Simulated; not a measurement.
# CN4O2: geometry at several levels, part 2 of 2

The task, for CN4O2: geometry at several levels.

Gaussian bases.

### Step 4. Relaxation, B3LYP-D4/def2-TZVPP

input.yaml reads:

```yaml
crystal:
  periodic: [false, false, false]
  atoms:
    - { symbol: "N", position_ang: [1.34962712, 0.43877615, -2.42702668] }
    - { symbol: "N", position_ang: [1.36267571, 0.25565272, -1.33074167] }
    - { symbol: "N", position_ang: [-1.26435298, 2.46339722, 0.4313438] }
    - { symbol: "N", position_ang: [-1.28873111, 1.3665464, 0.25300251] }
    - { symbol: O, position_ang: [-0.33480239, -2.04200269, 0.0074967] }
    - { symbol: C, position_ang: [-0.04983331, -1.43777769, 0.97301649] }
    - { symbol: O, position_ang: [0.23543696, -0.8410621, 1.94306885] }
basis:
  gaussian: { orbitals: def2-TZVPP }
hamiltonian:
  xc: { name: B3LYP }
  dispersion: d4
relax:
  f_tol: 0.002
  max_steps: 150
```

Launch:

```
$ dft run input.yaml --threads 4 --pin off --max-ram 10240MiB --backend cpu --events-out ev --progress --plain --runs-dir out
```

Output:

```text
Warning: RAYON_NUM_THREADS=4 ignored (pool sized by the plan → 4); use --threads N
The last accepted step is kept in <dir> (removed where the run ends without a failure and the disk answers)
Engine: dft, x86_64-unknown-linux-gnu
Functional definition: B3LYP
  parameter a0 = 0.2
  parameter ax = 0.72
  parameter ac = 0.81
  exchange = (1 - a0 - ax)*slater_x + ax*b88_x + a0*exact_x
  correlation = (1 - ac)*vwn_rpa_c + ac*lyp_c
1102 factors; their error is unknown
mean field evaluation 1: about -11090.9554 eV, gradient 6.3e1 eV
mean field evaluation 2: about -11084.7596 eV, gradient 8.8e1 eV
mean field evaluation 4: about -11097.1016 eV, gradient 2.6e0 eV
mean field evaluation 8: about -11097.1143 eV, gradient 1.1e-1 eV
mean field evaluation 16: about -11097.1507 eV, gradient 1.3e-3 eV
mean field -11097.15073149 eV, -407.8127674634 hartree, gradient 6.7e-5 eV, S^2 0.000000; 0 other end points of the search recorded, 0 dependent functions left out
the calculation of the forces begins
reference -11097.15101586 eV, -407.8127779139 hartree; 25, 25 occupied and 192, 192 virtual orbitals, 1102 factors
relax step   1: F+E_penalty+E_count = -11097.31783248 eV  Δ(F+E_penalty+E_count) = +0.000e0 eV  max|allowed force component| = 2.993e0 eV/Å  Δτ_max = 0.0000 Å  (29 SCF iters, accepted)
these checks for a lower state are left out or cut short: starts, cluster_reference, orbital_swaps, neighbouring_geometries, increment
1102 factors; their error is unknown
mean field -11097.24178900 eV, -407.8161137652 hartree, gradient 8.7e-6 eV, S^2 0.000000; 0 other end points of the search recorded, 0 dependent functions left out
the calculation of the forces begins
reference -11097.24208064 eV, -407.8161244826 hartree; 25, 25 occupied and 192, 192 virtual orbitals, 1102 factors
relax step   2: F+E_penalty+E_count = -11097.39054501 eV  Δ(F+E_penalty+E_count) = -7.271e-2 eV  max|allowed force component| = 1.430e0 eV/Å  Δτ_max = 0.1949 Å  (37 SCF iters, accepted)
these checks for a lower state are left out or cut short: starts, cluster_reference, orbital_swaps, neighbouring_geometries, increment
1102 factors; their error is unknown
mean field evaluation 32: about -11097.2105 eV, gradient 5.4e-3 eV
mean field -11097.21045189 eV, -407.8149621477 hartree, gradient 5.3e-6 eV, S^2 0.000000; 0 other end points of the search recorded, 0 dependent functions left out
the calculation of the forces begins
reference -11097.21074060 eV, -407.8149727573 hartree; 25, 25 occupied and 192, 192 virtual orbitals, 1102 factors
relax step   3: F+E_penalty+E_count = -11097.36623358 eV  Δ(F+E_penalty+E_count) = +2.431e-2 eV  max|allowed force component| = 2.553e0 eV/Å  Δτ_max = 0.1105 Å  (37 SCF iters, rejected (line search))
[... from here on, the SCF cycles and remarks between the steps are left out ...]
relax step   4: F+E_penalty+E_count = -11097.40518710 eV  Δ(F+E_penalty+E_count) = -1.464e-2 eV  max|allowed force component| = 3.069e-1 eV/Å  Δτ_max = 0.0552 Å  (33 SCF iters, accepted)
relax step   5: F+E_penalty+E_count = -11097.40403770 eV  Δ(F+E_penalty+E_count) = +1.149e-3 eV  max|allowed force component| = 9.529e-1 eV/Å  Δτ_max = 0.0976 Å  (38 SCF iters, rejected (line search))
relax step   6: F+E_penalty+E_count = -11097.40754985 eV  Δ(F+E_penalty+E_count) = -2.363e-3 eV  max|allowed force component| = 9.475e-2 eV/Å  Δτ_max = 0.0488 Å  (32 SCF iters, accepted)
relax step   7: F+E_penalty+E_count = -11097.40900414 eV  Δ(F+E_penalty+E_count) = -1.454e-3 eV  max|allowed force component| = 4.653e-3 eV/Å  Δτ_max = 0.0456 Å  (30 SCF iters, accepted)
relax step   8: F+E_penalty+E_count = -11097.40705210 eV  Δ(F+E_penalty+E_count) = +1.952e-3 eV  max|allowed force component| = 7.218e-1 eV/Å  Δτ_max = 0.0540 Å  (31 SCF iters, rejected (line search))
relax step   9: F+E_penalty+E_count = -11097.40937722 eV  Δ(F+E_penalty+E_count) = -3.731e-4 eV  max|allowed force component| = 6.039e-2 eV/Å  Δτ_max = 0.0270 Å  (33 SCF iters, accepted)
relax step  10: F+E_penalty+E_count = -11097.40966052 eV  Δ(F+E_penalty+E_count) = -2.833e-4 eV  max|allowed force component| = 1.692e-1 eV/Å  Δτ_max = 0.0366 Å  (32 SCF iters, accepted)
relax step  11: F+E_penalty+E_count = -11097.41007730 eV  Δ(F+E_penalty+E_count) = -4.168e-4 eV  max|allowed force component| = 1.963e-1 eV/Å  Δτ_max = 0.0289 Å  (31 SCF iters, accepted)
relax step  12: F+E_penalty+E_count = -11097.41090025 eV  Δ(F+E_penalty+E_count) = -8.229e-4 eV  max|allowed force component| = 5.438e-3 eV/Å  Δτ_max = 0.0411 Å  (32 SCF iters, accepted)
relax step  13: F+E_penalty+E_count = -11097.40688978 eV  Δ(F+E_penalty+E_count) = +4.010e-3 eV  max|allowed force component| = 4.967e-1 eV/Å  Δτ_max = 0.1242 Å  (38 SCF iters, rejected (line search))
relax step  14: F+E_penalty+E_count = -11097.41091871 eV  Δ(F+E_penalty+E_count) = -1.846e-5 eV  max|allowed force component| = 8.891e-3 eV/Å  Δτ_max = 0.0020 Å  (35 SCF iters, accepted)
relax step  15: F+E_penalty+E_count = -11097.41099795 eV  Δ(F+E_penalty+E_count) = -7.924e-5 eV  max|allowed force component| = 2.626e-1 eV/Å  Δτ_max = 0.0618 Å  (31 SCF iters, accepted)
relax step  16: F+E_penalty+E_count = -11097.41166526 eV  Δ(F+E_penalty+E_count) = -6.673e-4 eV  max|allowed force component| = 6.942e-2 eV/Å  Δτ_max = 0.0130 Å  (32 SCF iters, accepted)
relax step  17: F+E_penalty+E_count = -11097.41194312 eV  Δ(F+E_penalty+E_count) = -2.779e-4 eV  max|allowed force component| = 2.643e-3 eV/Å  Δτ_max = 0.0254 Å  (33 SCF iters, accepted)
relax step  18: F+E_penalty+E_count = -11097.36283936 eV  Δ(F+E_penalty+E_count) = +4.910e-2 eV  max|allowed force component| = 2.220e0 eV/Å  Δτ_max = 0.1448 Å  (36 SCF iters, rejected (line search))
relax step  19: F+E_penalty+E_count = -11097.41212624 eV  Δ(F+E_penalty+E_count) = -1.831e-4 eV  max|allowed force component| = 1.883e-3 eV/Å  Δτ_max = 0.0221 Å  (32 SCF iters, accepted)
relax step  20: F+E_penalty+E_count = -11097.40106013 eV  Δ(F+E_penalty+E_count) = +1.107e-2 eV  max|allowed force component| = 1.189e0 eV/Å  Δτ_max = 0.0984 Å  (38 SCF iters, rejected (line search))
relax step  21: F+E_penalty+E_count = -11097.41162872 eV  Δ(F+E_penalty+E_count) = +4.975e-4 eV  max|allowed force component| = 3.258e-1 eV/Å  Δτ_max = 0.0480 Å  (30 SCF iters, rejected (line search))
relax step  22: F+E_penalty+E_count = -11097.41226929 eV  Δ(F+E_penalty+E_count) = -1.431e-4 eV  max|allowed force component| = 3.954e-2 eV/Å  Δτ_max = 0.0233 Å  (33 SCF iters, accepted)
relax step  23: F+E_penalty+E_count = -11097.41138290 eV  Δ(F+E_penalty+E_count) = +8.864e-4 eV  max|allowed force component| = 3.960e-1 eV/Å  Δτ_max = 0.0427 Å  (31 SCF iters, rejected (line search))
relax step  24: F+E_penalty+E_count = -11097.41240421 eV  Δ(F+E_penalty+E_count) = -1.349e-4 eV  max|allowed force component| = 1.335e-3 eV/Å  Δτ_max = 0.0163 Å  (33 SCF iters, accepted)
relax step  25: F+E_penalty+E_count = -11097.41250879 eV  Δ(F+E_penalty+E_count) = -1.046e-4 eV  max|allowed force component| = 7.448e-2 eV/Å  Δτ_max = 0.0244 Å  (32 SCF iters, accepted)
relax step  26: F+E_penalty+E_count = -11097.41253100 eV  Δ(F+E_penalty+E_count) = -2.222e-5 eV  max|allowed force component| = 1.198e-1 eV/Å  Δτ_max = 0.0191 Å  (32 SCF iters, accepted)
relax step  27: F+E_penalty+E_count = -11097.41266439 eV  Δ(F+E_penalty+E_count) = -1.334e-4 eV  max|allowed force component| = 3.194e-2 eV/Å  Δτ_max = 0.0087 Å  (34 SCF iters, accepted)
relax step  28: F+E_penalty+E_count = -11097.41272688 eV  Δ(F+E_penalty+E_count) = -6.249e-5 eV  max|allowed force component| = 1.255e-3 eV/Å  Δτ_max = 0.0127 Å  (34 SCF iters, accepted)
relax step  29: F+E_penalty+E_count = -11097.41274582 eV  Δ(F+E_penalty+E_count) = -1.894e-5 eV  max|allowed force component| = 1.146e-1 eV/Å  Δτ_max = 0.0381 Å  (32 SCF iters, accepted)
relax step  30: F+E_penalty+E_count = -11097.41285034 eV  Δ(F+E_penalty+E_count) = -1.045e-4 eV  max|allowed force component| = 2.468e-2 eV/Å  Δτ_max = 0.0102 Å  (34 SCF iters, accepted)
these checks for a lower state are left out or cut short: starts, cluster_reference, orbital_swaps, neighbouring_geometries, increment
1102 factors; their error is unknown
mean field -11097.25327485 eV, -407.8165358624 hartree, gradient 4.1e-6 eV, S^2 0.000000; 0 other end points of the search recorded, 0 dependent functions left out
the calculation of the forces begins
reference -11097.25355822 eV, -407.8165462759 hartree; 25, 25 occupied and 192, 192 virtual orbitals, 1102 factors
relax step  31: F+E_penalty+E_count = -11097.41289349 eV  Δ(F+E_penalty+E_count) = -4.314e-5 eV  max|allowed force component| = 8.135e-4 eV/Å  Δτ_max = 0.0087 Å  (34 SCF iters, accepted)
1102 factors; their error is unknown
mean field evaluation 256: about -11097.2533 eV, gradient 4.5e-5 eV
mean field -11097.25327485 eV, -407.8165358624 hartree, gradient 4.0e-6 eV, S^2 0.000000; 1 other end points of the search recorded, 0 dependent functions left out
the calculation of the forces begins
reference -11097.25355822 eV, -407.8165462759 hartree; 25, 25 occupied and 192, 192 virtual orbitals, 1102 factors
Total energy: -11097.41317685 eV, -407.8224121525 hartree
Atom 0 at     1.598764     0.687655    -2.281926 Å, force     0.000422     0.000400     0.000173 eV/Å
Atom 1 at     1.348868     0.085082    -1.407897 Å, force     0.000115    -0.000142    -0.000063 eV/Å
Atom 2 at    -1.491256     2.442149     0.171583 Å, force    -0.000412    -0.000492    -0.000427 eV/Å
Atom 3 at    -1.300461     1.395302     0.410719 Å, force     0.000082     0.000514     0.000317 eV/Å
Atom 4 at    -0.737115    -1.973781     0.201493 Å, force    -0.000813     0.000128     0.000197 eV/Å
Atom 5 at    -0.048552    -1.466473     0.984273 Å, force    -0.000125    -0.000484     0.000432 eV/Å
Atom 6 at     0.639771    -0.966405     1.771915 Å, force     0.000732     0.000076    -0.000629 eV/Å
Dipole moment:     0.001053     0.031533    -0.021251 e Å
```

Wall time 3.3 min (4 threads of Intel Xeon at 2.50GHz (Skylake/Cascade Lake), shared host); peak memory 0.49 GiB.

Relaxation path:

```csv
step,energy from step 1 (eV),largest force component (eV/Å)
1,0.0000,2.9927
2,-0.0727,1.4295
3,-0.0484,2.5535
4,-0.0874,0.3069
5,-0.0862,0.9529
6,-0.0897,0.0947
7,-0.0912,0.0047
8,-0.0892,0.7218
9,-0.0915,0.0604
10,-0.0918,0.1692
11,-0.0922,0.1963
12,-0.0931,0.0054
13,-0.0891,0.4967
14,-0.0931,0.0089
15,-0.0932,0.2626
16,-0.0938,0.0694
17,-0.0941,0.0026
18,-0.0450,2.2196
19,-0.0943,0.0019
20,-0.0832,1.1887
21,-0.0938,0.3258
22,-0.0944,0.0395
23,-0.0936,0.3960
24,-0.0946,0.0013
25,-0.0947,0.0745
26,-0.0947,0.1198
27,-0.0948,0.0319
28,-0.0949,0.0013
29,-0.0949,0.1146
30,-0.0950,0.0247
31,-0.0951,0.0008
```

Step 1 is the start. Steps 3, 5, 8, 13, 18, 20, 21, 23 were tried and not accepted.

Before: Bond lengths: N1–N2 1.112 Å, N3–N4 1.112 Å, O5–C6 1.174 Å, C6–O7 1.174 Å. Angles: O5–C6–O7 179.6°.

After: Bond lengths: N1–N2 1.091 Å, N3–N4 1.091 Å, O5–C6 1.159 Å, C6–O7 1.159 Å. Angles: O5–C6–O7 179.6°.

### Step 5. The levels compared

```tsv
level	N1–N2 (Å)	N3–N4 (Å)	O5–C6 (Å)	rotational constants (MHz)	dipole (D)	CPU time
r2SCAN-D4/def2-TZVPP	1.0934	1.0934	1.1616	2035.3, 1659, 1081.1	0.19	12 min
B3LYP-D4/def2-TZVPP	1.0906	1.0906	1.1594	1959.8, 1670, 1063.4	0.18	11 min
```

Constants are for the commonest isotopes at the equilibrium geometry; times are CPU times of the relaxations.

### Step 6. Summary of results

This closing draws on all 2 parts.

| quantity | value |
| --- | --- |
| N1–N2 at B3LYP-D4/def2-TZVPP | 1.091 Å |
| N3–N4 at B3LYP-D4/def2-TZVPP | 1.091 Å |
| O5–C6 at B3LYP-D4/def2-TZVPP | 1.159 Å |

The N1–N2 distance spreads over 0.003 Å, from B3LYP-D4/def2-TZVPP (shortest) to r2SCAN-D4/def2-TZVPP. The geometry at B3LYP-D4/def2-TZVPP gives a rotational constant B of 0.055707 cm⁻¹ for the commonest isotopes; measured is 0.057499 cm⁻¹ (“Weakly-bound clusters of atmospheric molecules: infrared spectra and structural calculations of (CO2)n-(CO)m-(N2)p, (n, m, p) = (2, 1, 0), (2, 0, 1), (1, 2, 0), (1, 0, 2), (1, 1, 1), (1, 3, 0), (1, 0, 3), (1, 2, 1), (1, 1, 2)”, 2022, arxiv:2202.13233), a miss of -3.1 %. Ground-state constants hold zero-point motion. The misses by level: r2SCAN-D4/def2-TZVPP -3.8 % (12 min); B3LYP-D4/def2-TZVPP -3.1 % (11 min).
